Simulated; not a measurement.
# C5H6ClF3O4Ti: one molecule under many settings

How do the results and run time of C5H6ClF3O4Ti respond when the settings are drawn wide?

The runs use an electronic-structure code, Gaussian basis; the settings change from run to run.

### Step 1. The molecule

The structure was relaxed beforehand with PBE0-D4 in a triple-zeta def2 set.

SMILES `CC1=CC(C(F)(F)F)=[O+][Ti-]([OH])([OH])([Cl])[O]1`, 20 atoms, charge 0, spin multiplicity 1.

Atoms are counted from 1 here; the program's logs count them from 0.

Bond lengths: C1–C2 1.492 Å, C1–H15 1.088 Å, C1–H16 1.092 Å, C1–H17 1.093 Å, C2–C3 1.409 Å, C2–O14 1.256 Å, C3–C4 1.372 Å, C3–H18 1.078 Å, C4–C5 1.532 Å, C4–O9 1.267 Å, C5–F6 1.333 Å, C5–F7 1.333 Å, C5–F8 1.331 Å, O9–Ti10 2.015 Å, Ti10–O11 1.790 Å, Ti10–O12 1.779 Å, Ti10–Cl13 2.219 Å, Ti10–O14 2.062 Å and more. Angles: C2–C1–H15 112.4°, C2–C1–H16 109.3°, C2–C1–H17 108.6°, H15–C1–H16 109.7°, H15–C1–H17 109.6°, H16–C1–H17 107.1°, C1–C2–C3 120.5°, C1–C2–O14 117.1°, C3–C2–O14 122.4°, C2–C3–C4 119.7°, C2–C3–H18 120.2°, C4–C3–H18 120.1°, C3–C4–C5 119.9°, C3–C4–O9 127.2°, C5–C4–O9 112.9°, C4–C5–F6 112.4°, C4–C5–F7 110.0°, C4–C5–F8 110.2° and more.

As a file:

```mol
C5H6ClF3O4Ti
  3D, bonds by distance, orders not assigned

 20 20  0  0  0  0  0  0  0  0999 V2000
   -1.8702   -1.2679    1.8538 C   0  0
   -0.8981   -0.6383    0.9134 C   0  0
   -1.2498    0.5170    0.1882 C   0  0
   -0.3450    1.0771   -0.6779 C   0  0
   -0.7379    2.3059   -1.5038 C   0  0
   -1.9771    2.7197   -1.2392 F   0  0
   -0.6678    2.0224   -2.8041 F   0  0
    0.0949    3.3141   -1.2543 F   0  0
    0.8398    0.6899   -0.9051 O   0  0
    2.0145   -0.7519   -0.1295 Ti  0  0
    2.1165   -2.5147   -0.4226 O   0  0
    3.1894   -0.2076   -1.3491 O   0  0
    2.9183   -0.1484    1.8054 Cl  0  0
    0.2268   -1.1849    0.8029 O   0  0
   -2.8307   -0.7565    1.8619 H   0  0
   -2.0125   -2.3150    1.5774 H   0  0
   -1.4410   -1.2567    2.8589 H   0  0
   -2.2308    0.9504    0.2995 H   0  0
    1.5756   -3.1318    0.0780 H   0  0
    3.1931    0.5866   -1.8875 H   0  0
  1  2  8  0
  2  3  8  0
  3  4  8  0
  4  5  8  0
  5  6  8  0
  5  7  8  0
  5  8  8  0
  4  9  8  0
  9 10  8  0
 10 11  8  0
 10 12  8  0
 10 13  8  0
 10 14  8  0
  1 15  8  0
  1 16  8  0
  1 17  8  0
  3 18  8  0
 11 19  8  0
 12 20  8  0
  2 14  8  0
M  END
```

### Step 2. r2SCANh/pcseg-2

Set apart from the defaults: charge +1, multiplicity 2, D3(BJ) with three-body dispersion.

File in.yaml:

```yaml
crystal:
  periodic: [false, false, false]
  atoms:
    - {symbol: C, position_ang: [-1.870156, -1.267936, 1.853768]}
    - {symbol: C, position_ang: [-0.898114, -0.638289, 0.913366]}
    - {symbol: C, position_ang: [-1.249786, 0.517026, 0.188227]}
    - {symbol: C, position_ang: [-0.344970, 1.077108, -0.677893]}
    - {symbol: C, position_ang: [-0.737913, 2.305928, -1.503821]}
    - {symbol: F, position_ang: [-1.977135, 2.719662, -1.239151]}
    - {symbol: F, position_ang: [-0.667823, 2.022402, -2.804150]}
    - {symbol: F, position_ang: [0.094943, 3.314108, -1.254267]}
    - {symbol: O, position_ang: [0.839783, 0.689919, -0.905058]}
    - {symbol: Ti, position_ang: [2.014480, -0.751913, -0.129547]}
    - {symbol: O, position_ang: [2.116515, -2.514682, -0.422644]}
    - {symbol: O, position_ang: [3.189357, -0.207565, -1.349123]}
    - {symbol: Cl, position_ang: [2.918325, -0.148412, 1.805405]}
    - {symbol: O, position_ang: [0.226831, -1.184896, 0.802925]}
    - {symbol: H, position_ang: [-2.830679, -0.756455, 1.861943]}
    - {symbol: H, position_ang: [-2.012453, -2.315045, 1.577394]}
    - {symbol: H, position_ang: [-1.440956, -1.256724, 2.858883]}
    - {symbol: H, position_ang: [-2.230789, 0.950374, 0.299518]}
    - {symbol: H, position_ang: [1.575567, -3.131821, 0.078029]}
    - {symbol: H, position_ang: [3.193072, 0.586612, -1.887504]}
basis:
  gaussian: {orbitals: pcseg-2}
total_charge: 1
magnetization: {spin_polarized: true, initial_magnetization: 1}
hamiltonian: {xc: {name: r2SCANh}, dispersion: d3bjatm}
output: {forces: true}
```

On the command line:

```
> dft run in.yaml --threads 11 --pin off --events-out ev --progress --plain --max-ram 110592MiB --backend cuda --devices 0, --max-vram 75GiB
```

Output (excerpt; [...] marks lines left out):

```text
Functional definition: r2SCANh
  name "r2SCANh"
  cite "Bursch, Neugebauer, Ehlert & Grimme, J. Chem. Phys. 156, 134105 (2022) doi:10.1063/5.0086040"
  cite "Furness, Kaplan, Ning, Perdew & Sun, J. Phys. Chem. Lett. 11, 8208 (2020) doi:10.1021/acs.jpclett.0c02405"
  cite "Furness, Kaplan, Ning, Perdew & Sun, J. Phys. Chem. Lett. 11, 9248 (2020) doi:10.1021/acs.jpclett.0c03077"
  parent r2scan
[...]
2905 factors; their error is unknown
[...]
mean field -57253.42247138 eV, -2104.0244680596 hartree, gradient 2.0e-5 eV, S^2 0.774916; 8 other end points of the search recorded, 0 dependent functions left out
[...]
reference -57253.42248884 eV, -2104.0244687014 hartree; 67, 66 occupied and 467, 468 virtual orbitals, 2905 factors
Total energy: -57253.62741132 eV, -2104.0319994636 hartree
Atom 0 at    -1.870156    -1.267936     1.853768 Å, force    -0.090695     0.261021    -0.183461 eV/Å
Atom 1 at    -0.898114    -0.638289     0.913366 Å, force    -0.088193    -1.786684     1.379071 eV/Å
Atom 2 at    -1.249786     0.517026     0.188227 Å, force    -0.742914    -0.073258     0.365707 eV/Å
Atom 3 at    -0.344970     1.077108    -0.677893 Å, force     1.901365     0.884856    -1.648193 eV/Å
Atom 4 at    -0.737913     2.305928    -1.503821 Å, force    -0.269644     1.145447    -0.843741 eV/Å
Atom 5 at    -1.977135     2.719662    -1.239151 Å, force     0.174758    -0.327038     0.188845 eV/Å
Atom 6 at    -0.667823     2.022402    -2.804150 Å, force     0.065005    -0.247193     0.396652 eV/Å
Atom 7 at     0.094943     3.314108    -1.254267 Å, force    -0.037233    -0.423848     0.170939 eV/Å
Atom 8 at     0.839783     0.689919    -0.905058 Å, force    -1.503864     0.586957     0.294759 eV/Å
Atom 9 at     2.014480    -0.751913    -0.129547 Å, force     1.428788    -1.112783    -0.329391 eV/Å
Atom 10 at     2.116515    -2.514682    -0.422644 Å, force    -0.288085     0.599507     0.109676 eV/Å
Atom 11 at     3.189357    -0.207565    -1.349123 Å, force    -0.431957     0.031794     0.301421 eV/Å
Atom 12 at     2.918325    -0.148412     1.805405 Å, force    -0.184461     0.004153    -0.031111 eV/Å
Atom 13 at     0.226831    -1.184896     0.802925 Å, force    -0.388687     0.603328    -0.064878 eV/Å
Atom 14 at    -2.830679    -0.756455     1.861943 Å, force     0.094335    -0.070773     0.022137 eV/Å
Atom 15 at    -2.012453    -2.315045     1.577394 Å, force     0.051583     0.059125     0.033597 eV/Å
Atom 16 at    -1.440956    -1.256724     2.858883 Å, force    -0.002909    -0.029369    -0.053247 eV/Å
Atom 17 at    -2.230789     0.950374     0.299518 Å, force     0.001938     0.046272    -0.007087 eV/Å
Atom 18 at     1.575567    -3.131821     0.078029 Å, force     0.110439    -0.208457     0.021773 eV/Å
Atom 19 at     3.193072     0.586612    -1.887504 Å, force     0.200430     0.056943    -0.123469 eV/Å
Dipole moment:    -1.169040    -0.478965     0.626991 e Å
```

Wall time 11 s (1 × H100 with 11 threads of AMD EPYC 7R13, shared host).

Largest force 2.667 eV/Å, ⟨S²⟩ 0.775.

### Step 3. HSE06/6-31G*

Set apart from the defaults: D4 dispersion, the search for lower states set to light.

in.yaml: that of step 2 with these lines changed.

```diff
@@ -24,6 +24,5 @@
 basis:
-  gaussian: {orbitals: pcseg-2}
-total_charge: 1
-magnetization: {spin_polarized: true, initial_magnetization: 1}
-hamiltonian: {xc: {name: r2SCANh}, dispersion: d3bjatm}
+  gaussian: {orbitals: "6-31G*"}
+hamiltonian: {xc: {name: HSE06}, dispersion: d4}
+scf: {lower_state_search: light}
 output: {forces: true}
```

On the command line:

```
> dft run in.yaml --threads 11 --pin off --events-out ev --progress --plain --max-ram 110592MiB --backend cpu
```

Output (excerpt; [...] marks lines left out):

```text
Functional definition: HSE06
  name "HSE06"
  cite "Heyd, Scuseria & Ernzerhof, J. Chem. Phys. 118, 8207 (2003) doi:10.1063/1.1564060"
  cite "Krukau, Vydrov, Izmaylov & Scuseria, J. Chem. Phys. 125, 224106 (2006) doi:10.1063/1.2404663"
  cite "Heyd & Scuseria, J. Chem. Phys. 120, 7274 (2004) doi:10.1063/1.1668634"
  cite "Ernzerhof & Perdew, J. Chem. Phys. 109, 3313 (1998) doi:10.1063/1.476928"
  cite "Perdew, Burke & Ernzerhof, Phys. Rev. Lett. 77, 3865 (1996) doi:10.1103/PhysRevLett.77.3865"
  parent pbe
[...]
  # The whole range is PBE's own exchange, as in plane waves. The composition of these papers is wPBEh.
[...]
2326 factors; integrals over basis functions are off by at most 1.2e-3 eV
178 factors; integrals over basis functions are off by at most 9.2e-7 eV
[...]
Atom 10 at     2.116515    -2.514682    -0.422644 Å, force     0.195276     0.531724    -0.147873 eV/Å
Atom 11 at     3.189357    -0.207565    -1.349123 Å, force    -0.221433    -0.428476     0.461273 eV/Å
Atom 12 at     2.918325    -0.148412     1.805405 Å, force     0.058245     0.031698     0.108505 eV/Å
Atom 13 at     0.226831    -1.184896     0.802925 Å, force     0.560037    -0.289638    -0.030652 eV/Å
Atom 14 at    -2.830679    -0.756455     1.861943 Å, force    -0.105202     0.037087     0.015048 eV/Å
Atom 15 at    -2.012453    -2.315045     1.577394 Å, force    -0.035851    -0.100022    -0.008486 eV/Å
Atom 16 at    -1.440956    -1.256724     2.858883 Å, force     0.014562    -0.005905     0.102922 eV/Å
Atom 17 at    -2.230789     0.950374     0.299518 Å, force    -0.092448     0.047537     0.005101 eV/Å
Atom 18 at     1.575567    -3.131821     0.078029 Å, force    -0.220367    -0.127322     0.200087 eV/Å
Atom 19 at     3.193072     0.586612    -1.887504 Å, force    -0.077010     0.280467    -0.136895 eV/Å
Dipole moment:    -1.094316    -0.168143     0.097489 e Å
```

Wall time 4.9 s (11 threads of AMD EPYC 7R13, shared host).

Largest force 0.667 eV/Å, dipole 5.34 D.

### Step 4. RPA/aug-cc-pVDZ

Set apart from the defaults: coordinates scaled by 0.92.

File in.yaml:

```yaml
crystal:
  periodic: [false, false, false]
  atoms:
    - {symbol: C, position_ang: [-1.720543, -1.166501, 1.705467]}
    - {symbol: C, position_ang: [-0.826264, -0.587226, 0.840296]}
    - {symbol: C, position_ang: [-1.149803, 0.475663, 0.173169]}
    - {symbol: C, position_ang: [-0.317373, 0.990939, -0.623661]}
    - {symbol: C, position_ang: [-0.678880, 2.121454, -1.383515]}
    - {symbol: F, position_ang: [-1.818964, 2.502089, -1.140019]}
    - {symbol: F, position_ang: [-0.614397, 1.860610, -2.579818]}
    - {symbol: F, position_ang: [0.087348, 3.048979, -1.153925]}
    - {symbol: O, position_ang: [0.772601, 0.634726, -0.832654]}
    - {symbol: Ti, position_ang: [1.853321, -0.691760, -0.119183]}
    - {symbol: O, position_ang: [1.947194, -2.313507, -0.388833]}
    - {symbol: O, position_ang: [2.934209, -0.190960, -1.241193]}
    - {symbol: Cl, position_ang: [2.684859, -0.136539, 1.660973]}
    - {symbol: O, position_ang: [0.208685, -1.090104, 0.738691]}
    - {symbol: H, position_ang: [-2.604225, -0.695939, 1.712987]}
    - {symbol: H, position_ang: [-1.851457, -2.129842, 1.451203]}
    - {symbol: H, position_ang: [-1.325679, -1.156186, 2.630173]}
    - {symbol: H, position_ang: [-2.052326, 0.874344, 0.275557]}
    - {symbol: H, position_ang: [1.449521, -2.881275, 0.071786]}
    - {symbol: H, position_ang: [2.937626, 0.539683, -1.736504]}
basis:
  gaussian: {orbitals: aug-cc-pVDZ}
hamiltonian: {xc: {name: HF}}
correlation: {method: rpa}
```

On the command line:

```
> dft run in.yaml --threads 11 --pin off --events-out ev --progress --plain --max-ram 110592MiB --backend cuda --devices 0, --max-vram 75GiB
```

Output:

```text
Functional definition: HF
  name "HF"
  cite "Fock, Z. Phys. 61, 126 (1930) doi:10.1007/BF01340294"
  parent pbe
  exchange = exact_x
  correlation = 0
4061 factors; integrals over basis functions are off by at most 5.0e-4 eV
mean field evaluation 1: about -57093.5173 eV, gradient 8.6e1 eV
mean field evaluation 2: about -57093.7474 eV, gradient 8.6e1 eV
mean field evaluation 4: about -57106.8104 eV, gradient 1.2e1 eV
mean field evaluation 8: about -57107.1136 eV, gradient 9.2e-1 eV
mean field evaluation 16: about -57107.1166 eV, gradient 1.2e-6 eV
mean field -57107.11656367 eV, -2098.6478251208 hartree, gradient 1.2e-6 eV, S^2 0.000000; 0 other end points of the search recorded, 0 dependent functions left out
22 core orbitals not correlated: weight in the atoms' cores, before any rotation towards them, 1.000 or more for the frozen orbitals, at most 0.000 for the correlated occupied ones
reference -57107.11656367 eV, -2098.6478251208 hartree; 45, 45 occupied and 349, 349 virtual orbitals, 4061 factors
Total energy: -57182.76152217 eV, -2101.4277260718 hartree
```

Run time: 6 s. Hardware: 1 × H100 with 11 threads of AMD EPYC 7R13, shared host; peak host memory 3.2 GiB.

### Step 5. RPA/def2-TZVPD

Set apart from the defaults: charge -1, multiplicity 2, atoms shaken by 0.03 Å, density fitting with def2-universal-jkfit, correlated electrons set to all.

File in.yaml:

```yaml
crystal:
  periodic: [false, false, false]
  atoms:
    - {symbol: C, position_ang: [-1.862967, -1.285367, 1.818184]}
    - {symbol: C, position_ang: [-0.881858, -0.630326, 0.889702]}
    - {symbol: C, position_ang: [-1.266606, 0.528534, 0.176677]}
    - {symbol: C, position_ang: [-0.292636, 1.051737, -0.653176]}
    - {symbol: C, position_ang: [-0.765214, 2.295630, -1.465406]}
    - {symbol: F, position_ang: [-1.973974, 2.685305, -1.194688]}
    - {symbol: F, position_ang: [-0.618678, 2.064351, -2.778952]}
    - {symbol: F, position_ang: [0.103980, 3.318312, -1.242867]}
    - {symbol: O, position_ang: [0.860325, 0.683141, -0.901116]}
    - {symbol: Ti, position_ang: [2.010474, -0.779017, -0.141868]}
    - {symbol: O, position_ang: [2.116096, -2.519731, -0.346208]}
    - {symbol: O, position_ang: [3.192853, -0.243679, -1.330999]}
    - {symbol: Cl, position_ang: [2.887002, -0.101560, 1.785631]}
    - {symbol: O, position_ang: [0.236627, -1.139448, 0.769459]}
    - {symbol: H, position_ang: [-2.826954, -0.765426, 1.878945]}
    - {symbol: H, position_ang: [-1.983981, -2.346121, 1.612102]}
    - {symbol: H, position_ang: [-1.404510, -1.301119, 2.892539]}
    - {symbol: H, position_ang: [-2.209823, 0.938042, 0.262302]}
    - {symbol: H, position_ang: [1.591703, -3.103752, 0.034785]}
    - {symbol: H, position_ang: [3.167798, 0.603365, -1.905200]}
basis:
  gaussian: {orbitals: def2-TZVPD, fitting: {mean_field: def2-universal-jkfit}}
total_charge: -1
magnetization: {spin_polarized: true, initial_magnetization: 1}
hamiltonian: {xc: {name: HF}}
correlation: {method: rpa, electrons: all}
```

The command is unchanged.

Output:

```text
Functional definition: HF
  name "HF"
  cite "Fock, Z. Phys. 61, 126 (1930) doi:10.1007/BF01340294"
  parent pbe
  exchange = exact_x
  correlation = 0
1414 factors; integrals over basis functions are off by at most 1.6e0 eV
mean field evaluation 1: about -57104.9780 eV, gradient 6.0e1 eV
mean field evaluation 2: about -57108.8560 eV, gradient 5.6e1 eV
mean field evaluation 4: about -57118.9664 eV, gradient 3.5e0 eV
mean field evaluation 8: about -57119.1394 eV, gradient 2.2e-1 eV
mean field evaluation 16: about -57116.3336 eV, gradient 7.9e0 eV
mean field evaluation 32: about -57119.8961 eV, gradient 4.0e-1 eV
mean field -57120.00344519 eV, -2099.1214092819 hartree, gradient 2.3e-6 eV, S^2 0.753567; 9 other end points of the search recorded, 0 dependent functions left out
reference -57120.00344519 eV, -2099.1214092819 hartree; 68, 67 occupied and 545, 546 virtual orbitals, 1414 factors
Total energy: -57226.92449022 eV, -2103.0506852130 hartree
```

It took 9.5 s on 1 × H100 with 11 threads of AMD EPYC 7R13, shared host; peak host memory 2.9 GiB.

⟨S²⟩ 0.754.

### Step 6. B2PLYP/def2-TZVPD

File in.yaml:

```yaml
crystal:
  periodic: [false, false, false]
  atoms:
    - {symbol: C, position_ang: [-1.870156, -1.267936, 1.853768]}
    - {symbol: C, position_ang: [-0.898114, -0.638289, 0.913366]}
    - {symbol: C, position_ang: [-1.249786, 0.517026, 0.188227]}
    - {symbol: C, position_ang: [-0.344970, 1.077108, -0.677893]}
    - {symbol: C, position_ang: [-0.737913, 2.305928, -1.503821]}
    - {symbol: F, position_ang: [-1.977135, 2.719662, -1.239151]}
    - {symbol: F, position_ang: [-0.667823, 2.022402, -2.804150]}
    - {symbol: F, position_ang: [0.094943, 3.314108, -1.254267]}
    - {symbol: O, position_ang: [0.839783, 0.689919, -0.905058]}
    - {symbol: Ti, position_ang: [2.014480, -0.751913, -0.129547]}
    - {symbol: O, position_ang: [2.116515, -2.514682, -0.422644]}
    - {symbol: O, position_ang: [3.189357, -0.207565, -1.349123]}
    - {symbol: Cl, position_ang: [2.918325, -0.148412, 1.805405]}
    - {symbol: O, position_ang: [0.226831, -1.184896, 0.802925]}
    - {symbol: H, position_ang: [-2.830679, -0.756455, 1.861943]}
    - {symbol: H, position_ang: [-2.012453, -2.315045, 1.577394]}
    - {symbol: H, position_ang: [-1.440956, -1.256724, 2.858883]}
    - {symbol: H, position_ang: [-2.230789, 0.950374, 0.299518]}
    - {symbol: H, position_ang: [1.575567, -3.131821, 0.078029]}
    - {symbol: H, position_ang: [3.193072, 0.586612, -1.887504]}
basis:
  gaussian: {orbitals: def2-TZVPD}
hamiltonian: {xc: {name: B2PLYP}}
```

Same command.

Output (excerpt; [...] marks lines left out):

```text
Functional definition: B2PLYP
  name "B2PLYP"
  cite "Grimme, J. Chem. Phys. 124, 034108 (2006) doi:10.1063/1.2148954"
  cite "Becke, Phys. Rev. A 38, 3098 (1988) doi:10.1103/PhysRevA.38.3098"
  cite "Lee, Yang & Parr, Phys. Rev. B 37, 785 (1988) doi:10.1103/PhysRevB.37.785"
[...]
4112 factors; integrals over basis functions are off by at most 1.1e-3 eV
[...]
mean field -57226.30665866 eV, -2103.0279803220 hartree, gradient 9.5e-6 eV, S^2 0.000000; 0 other end points of the search recorded, 0 dependent functions left out
22 core orbitals not correlated: weight in the atoms' cores, before any rotation towards them, 1.000 or more for the frozen orbitals, at most 0.000 for the correlated occupied ones
reference -57226.30693944 eV, -2103.0279906405 hartree; 45, 45 occupied and 546, 546 virtual orbitals, 4112 factors
second order -102.29944870 eV of doubles, -0.00000000 eV of singles
Total energy: -57253.92779059 eV, -2104.0430381981 hartree
```

Run time: 5 s. Hardware: 1 × H100 with 11 threads of AMD EPYC 7R13, shared host; peak host memory 5 GiB.

### Step 7. wB97M-V/cc-pVTZ-DK

in.yaml: that of step 6 with these lines changed.

```diff
@@ -24,3 +24,4 @@
 basis:
-  gaussian: {orbitals: def2-TZVPD}
-hamiltonian: {xc: {name: B2PLYP}}
+  gaussian: {orbitals: cc-pVTZ-DK}
+hamiltonian: {xc: {name: wB97M-V}}
+output: {forces: true}
```

The command is unchanged.

Output (excerpt; [...] marks lines left out):

```text
Functional definition: wB97M-V
  name "wB97M-V"
  cite "Mardirossian & Head-Gordon, J. Chem. Phys. 144, 214110 (2016) doi:10.1063/1.4952647"
  cite "Becke, J. Chem. Phys. 107, 8554 (1997) doi:10.1063/1.475007"
  cite "Vydrov & Van Voorhis, J. Chem. Phys. 133, 244103 (2010) doi:10.1063/1.3521275"
  # Of w^i u^j: cxij and so on, Table III.
[...]
  gx(w, u) = 1 - cx + cx01*u + cx10*w
  gss(w, u) = css00 + css04*u^4 + css10*w + css20*w^2 + css43*w^4*u^3
  gos(w, u) = cos00 + cos10*w + (cos20 + cos21*u)*w^2 + (cos60 + cos61*u)*w^6
[...]
      + integral(e_c_pw_mod_opposite_spin*gos(b97_w_opposite, b97_u_opposite)) + vv10(b, c)
3135 factors; their error is unknown
643 factors; integrals over basis functions are off by at most 9.5e-6 eV
[...]
Atom 10 at     2.116515    -2.514682    -0.422644 Å, force     0.033305     0.011293    -0.028804 eV/Å
Atom 11 at     3.189357    -0.207565    -1.349123 Å, force     0.009248    -0.059837     0.020592 eV/Å
Atom 12 at     2.918325    -0.148412     1.805405 Å, force     0.047803     0.033113     0.098590 eV/Å
Atom 13 at     0.226831    -1.184896     0.802925 Å, force     0.147809    -0.109115     0.004454 eV/Å
Atom 14 at    -2.830679    -0.756455     1.861943 Å, force     0.084585    -0.039814    -0.005434 eV/Å
Atom 15 at    -2.012453    -2.315045     1.577394 Å, force     0.017977     0.098597     0.011426 eV/Å
Atom 16 at    -1.440956    -1.256724     2.858883 Å, force    -0.030841     0.009581    -0.097501 eV/Å
Atom 17 at    -2.230789     0.950374     0.299518 Å, force     0.088122    -0.037836    -0.012726 eV/Å
Atom 18 at     1.575567    -3.131821     0.078029 Å, force    -0.012320     0.000040     0.012533 eV/Å
Atom 19 at     3.193072     0.586612    -1.887504 Å, force    -0.005567     0.018265     0.003253 eV/Å
Dipole moment:    -1.036737    -0.195350     0.182951 e Å
```

It took 5.5 s on 1 × H100 with 11 threads of AMD EPYC 7R13, shared host.

Largest force 0.382 eV/Å, dipole 5.14 D.

### Step 8. B97M-V/def2-mTZVPP

in.yaml: that of step 7 with these lines changed.

```diff
@@ -24,4 +24,4 @@
 basis:
-  gaussian: {orbitals: cc-pVTZ-DK}
-hamiltonian: {xc: {name: wB97M-V}}
+  gaussian: {orbitals: def2-mTZVPP}
+hamiltonian: {xc: {name: B97M-V}}
 output: {forces: true}
```

Launched as before.

Output (excerpt; [...] marks lines left out):

```text
Functional definition: B97M-V
  name "B97M-V"
  cite "Mardirossian & Head-Gordon, J. Chem. Phys. 142, 074111 (2015) doi:10.1063/1.4907719"
  cite "Becke, J. Chem. Phys. 107, 8554 (1997) doi:10.1063/1.475007"
  cite "Vydrov & Van Voorhis, J. Chem. Phys. 133, 244103 (2010) doi:10.1063/1.3521275"
  # Of w^i u^j: cxij and so on, Table III.
[...]
  gx(w, u) = cx00 + cx01*u + cx02*u^2 + (cx10 + cx11*u)*w
  gss(w, u) = css00 + css02*u^2 + css10*w + (css32*w^3 + css42*w^4)*u^2
  gos(w, u) = cos00 + cos01*u + cos03*u^3 + cos10*w + cos32*w^3*u^2
[...]
      + integral(e_c_pw_mod_opposite_spin*gos(b97_w_opposite, b97_u_opposite)) + vv10(b, c)
2932 factors; their error is unknown
[...]
mean field -57261.16223907 eV, -2104.3088992759 hartree, gradient 6.9e-5 eV, S^2 0.000000; 0 other end points of the search recorded, 0 dependent functions left out
[...]
Atom 10 at     2.116515    -2.514682    -0.422644 Å, force     0.058872    -0.505425    -0.105776 eV/Å
Atom 11 at     3.189357    -0.207565    -1.349123 Å, force     0.354816     0.135144    -0.383125 eV/Å
Atom 12 at     2.918325    -0.148412     1.805405 Å, force     0.132719     0.077716     0.263429 eV/Å
Atom 13 at     0.226831    -1.184896     0.802925 Å, force     0.139461    -0.145741     0.033479 eV/Å
Atom 14 at    -2.830679    -0.756455     1.861943 Å, force     0.130605    -0.078870     0.007821 eV/Å
Atom 15 at    -2.012453    -2.315045     1.577394 Å, force     0.010714     0.147585     0.065750 eV/Å
Atom 16 at    -1.440956    -1.256724     2.858883 Å, force    -0.083333    -0.023430    -0.138934 eV/Å
Atom 17 at    -2.230789     0.950374     0.299518 Å, force     0.137935    -0.061476    -0.015035 eV/Å
Atom 18 at     1.575567    -3.131821     0.078029 Å, force     0.003979     0.038693    -0.006195 eV/Å
Atom 19 at     3.193072     0.586612    -1.887504 Å, force    -0.020706    -0.018459     0.019974 eV/Å
Dipole moment:    -0.970728    -0.215652     0.169565 e Å
```

Run time: 2.9 s. Hardware: 1 × H100 with 11 threads of AMD EPYC 7R13, shared host.

Largest force 0.539 eV/Å, dipole 4.85 D.

(Part 1 of 2 ends here.)
